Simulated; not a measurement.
# CdTe: a Te vacancy

What does a Te vacancy do to the electrons of CdTe (P6_3mc host)? The defect is relaxed in a supercell and its densities are compared with the perfect crystal's.

Method: DFT PBE, scalar-relativistic, plane waves, PAW.

**1. The system as given**

The structure is hexagonal, space group P6_3mc (No. 186). The conventional cell has a = 4.633 Å, b = 4.633 Å, c = 7.602 Å, α = 90.00°, β = 90.00°, γ = 120.00°. Around Cd (site symmetry 3m) lie 4 Te at 2.84 to 2.85 Å. Te (site symmetry 3m) is surrounded by 4 Cd at 2.84 to 2.85 Å.

Structure file:

```
CELL_PARAMETERS angstrom
6.94990 -4.01253 7.60243
-6.94990 4.01253 7.60243
-6.94990 -12.03758 -7.60243
ATOMIC_POSITIONS crystal
Cd 0.83352 0.00018 0.83333
Cd 0.33352 0.50018 0.83333
Cd 0.50018 0.16685 0.66667
Cd 0.00018 0.66685 0.66667
Cd 0.16685 0.33352 0.50000
Cd 0.66685 0.83352 0.50000
Cd 0.83352 0.50018 0.33333
Cd 0.33352 0.00018 0.33333
Cd 0.50018 0.66685 0.16667
Cd 0.00018 0.16685 0.16667
Cd 0.16685 0.83352 0.00000
Cd 0.66685 0.33352 0.00000
Cd 0.25018 0.08352 0.83333
Cd 0.75018 0.58352 0.83333
Cd 0.91685 0.25018 0.66667
Cd 0.41685 0.75018 0.66667
Cd 0.58352 0.41685 0.50000
Cd 0.08352 0.91685 0.50000
Cd 0.25018 0.58352 0.33333
Cd 0.75018 0.08352 0.33333
Cd 0.91685 0.75018 0.16667
Cd 0.41685 0.25018 0.16667
Cd 0.58352 0.91685 0.00000
Cd 0.08352 0.41685 0.00000
Te 0.02065 0.18732 0.83333
Te 0.52065 0.68732 0.83333
Te 0.68732 0.35398 0.66667
Te 0.18732 0.85398 0.66667
Te 0.35398 0.52065 0.50000
Te 0.85398 0.02065 0.50000
Te 0.02065 0.68732 0.33333
Te 0.52065 0.18732 0.33333
Te 0.68732 0.85398 0.16667
Te 0.18732 0.35398 0.16667
Te 0.35398 0.02065 0.00000
Te 0.85398 0.52065 0.00000
Te 0.43732 0.27065 0.83333
Te 0.93732 0.77065 0.83333
Te 0.10398 0.43732 0.66667
Te 0.60398 0.93732 0.66667
Te 0.77065 0.60398 0.50000
Te 0.27065 0.10398 0.50000
Te 0.43732 0.77065 0.33333
Te 0.93732 0.27065 0.33333
Te 0.10398 0.93732 0.16667
Te 0.60398 0.43732 0.16667
Te 0.77065 0.10398 0.00000
Te 0.27065 0.60398 0.00000
```

The runs take a perfect supercell of 48 atoms; the defect goes to fractional position (0.021, 0.187, 0.833).

**2. The perfect supercell**

File input.yaml:

```yaml
crystal:
  lattice:
    - [6.949901, -4.012527, 7.602432]
    - [-6.949901, 4.012527, 7.602432]
    - [-6.949901, -12.037581, -7.602431]
  atoms:
    - { symbol: Cd, position: [0.833515, 0.000182, 0.833333] }
    - { symbol: Cd, position: [0.333515, 0.500182, 0.833333] }
    - { symbol: Cd, position: [0.500183, 0.16685, 0.666667] }
    - { symbol: Cd, position: [0.000183, 0.66685, 0.666667] }
    - { symbol: Cd, position: [0.166849, 0.333516, 0.5] }
    - { symbol: Cd, position: [0.666849, 0.833516, 0.5] }
    - { symbol: Cd, position: [0.833515, 0.500182, 0.333333] }
    - { symbol: Cd, position: [0.333515, 0.000182, 0.333333] }
    - { symbol: Cd, position: [0.500183, 0.66685, 0.166667] }
    - { symbol: Cd, position: [0.000183, 0.16685, 0.166667] }
    - { symbol: Cd, position: [0.166849, 0.833516, 0.0] }
    - { symbol: Cd, position: [0.666849, 0.333516, 0.0] }
    - { symbol: Cd, position: [0.250182, 0.083515, 0.833333] }
    - { symbol: Cd, position: [0.750182, 0.583515, 0.833333] }
    - { symbol: Cd, position: [0.91685, 0.250183, 0.666667] }
    - { symbol: Cd, position: [0.41685, 0.750183, 0.666667] }
    - { symbol: Cd, position: [0.583516, 0.416849, 0.5] }
    - { symbol: Cd, position: [0.083516, 0.916849, 0.5] }
    - { symbol: Cd, position: [0.250182, 0.583515, 0.333333] }
    - { symbol: Cd, position: [0.750182, 0.083515, 0.333333] }
    - { symbol: Cd, position: [0.91685, 0.750183, 0.166667] }
    - { symbol: Cd, position: [0.41685, 0.250183, 0.166667] }
    - { symbol: Cd, position: [0.583516, 0.916849, 0.0] }
    - { symbol: Cd, position: [0.083516, 0.416849, 0.0] }
    - { symbol: Te, position: [0.02065, 0.187317, 0.833333] }
    - { symbol: Te, position: [0.52065, 0.687317, 0.833333] }
    - { symbol: Te, position: [0.687318, 0.353985, 0.666667] }
    - { symbol: Te, position: [0.187318, 0.853985, 0.666667] }
    - { symbol: Te, position: [0.353984, 0.520651, 0.5] }
    - { symbol: Te, position: [0.853984, 0.020651, 0.5] }
    - { symbol: Te, position: [0.02065, 0.687317, 0.333333] }
    - { symbol: Te, position: [0.52065, 0.187317, 0.333333] }
    - { symbol: Te, position: [0.687318, 0.853985, 0.166667] }
    - { symbol: Te, position: [0.187318, 0.353985, 0.166667] }
    - { symbol: Te, position: [0.353984, 0.020651, 0.0] }
    - { symbol: Te, position: [0.853984, 0.520651, 0.0] }
    - { symbol: Te, position: [0.437317, 0.27065, 0.833333] }
    - { symbol: Te, position: [0.937317, 0.77065, 0.833333] }
    - { symbol: Te, position: [0.103985, 0.437318, 0.666667] }
    - { symbol: Te, position: [0.603985, 0.937318, 0.666667] }
    - { symbol: Te, position: [0.770651, 0.603984, 0.5] }
    - { symbol: Te, position: [0.270651, 0.103984, 0.5] }
    - { symbol: Te, position: [0.437317, 0.77065, 0.333333] }
    - { symbol: Te, position: [0.937317, 0.27065, 0.333333] }
    - { symbol: Te, position: [0.103985, 0.937318, 0.166667] }
    - { symbol: Te, position: [0.603985, 0.437318, 0.166667] }
    - { symbol: Te, position: [0.770651, 0.103984, 0.0] }
    - { symbol: Te, position: [0.270651, 0.603984, 0.0] }
basis:
  ecutwfc: 420
  fft_grid_basis: typed
kpoints:
  mp_grid: { grid: [1, 1, 1] }
hamiltonian:
  xc: pbe
  pseudopotentials: { kind: paw }
scf:
  occupations: { method: gaussian, width: 0.05 }
output:
  forces: true
  stress: false
  eigenvalues: true
  bader: false
  write_density: true
  volumetric_format: npy
```

Run with:

```sh
> dft run input.yaml --threads 8 --pin off --max-ram 16384MiB --backend cpu --events-out ev --progress --plain --runs-dir out
```

The program printed, shortened:

```text
Warning: the atoms were moved onto the symmetric positions of the space group found under crystal.symmetry.tolerance 1.0e-5 (fractional; no operation is sought that the atoms, as they stand in a round, miss by more than twice it, and no atom is moved by as much as it), and the run uses [...]
Warning: RAYON_NUM_THREADS=8 ignored (pool sized by the plan → 8); use --threads N
[...]
Pseudopotentials: kind: paw
Pseudopotential: Cd, paw, valence charge 20, recommended cutoff 420 eV (normal), Cd.paw
Pseudopotential: Te, paw, valence charge 16, recommended cutoff 420 eV (normal), Te.paw
Functional definition: PBE
[...]
Crystal: 48 atoms, lattice volume = 1696.052 Å³
Basis set: ecut = 420 eV, 33185 PW (Γ), exchange–correlation on 150×150×216 points (8 copies of the dense FFT grid, shifted against one another)
[...]
k-points: 1
[...]
SCF iter   1: F=—  HF=-365647.117883 eV  |F-HF|=—  |Δ(HF+E_count)|=         —  Δρ=1.35e-3  dr2=6.93e-2  ethr=1.77e-3  ⟨swp⟩=6.0  Hψ=1848  notcnv=0  defer=35
[...]
SCF iter   8: F=-365647.115073 eV  HF=-365647.115073 eV  |F-HF|=5.58e-8  |Δ(HF+E_count)|=   3.44e-7  Δρ=7.42e-7  dr2=1.45e-8  ethr=1.16e-11  ⟨swp⟩=11.0  Hψ=2529  notcnv=0
[...]
SCF converged after 8 iterations
Free energy (F): -365647.115073 eV
[...]
E sigma→0 (E₀):  -365647.115073 eV
Fermi energy:    7.310375 eV
[...]
--- Forces (eV/Å), atoms counted from 1 ---
  atom   1  Cd     0.03341571    -0.01929257    -0.01193366
  atom   2  Cd     0.03341571    -0.01929257    -0.01193366
  atom   3  Cd     0.03341571    -0.01929257    -0.01193366
  atom   4  Cd     0.03341571    -0.01929257    -0.01193366
  atom   5  Cd     0.03341571    -0.01929257    -0.01193366
  atom   6  Cd     0.03341571    -0.01929257    -0.01193366
  atom   7  Cd     0.03341571    -0.01929257    -0.01193366
  atom   8  Cd     0.03341571    -0.01929257    -0.01193366
[...]
--- Band table (eV) ---
[...]
```

Run time: 9.9 s. Hardware: 8 threads of AMD EPYC 7R43 (Zen 3), shared host; peak memory 2.6 GiB.

(Continued in part 2 of 4.)
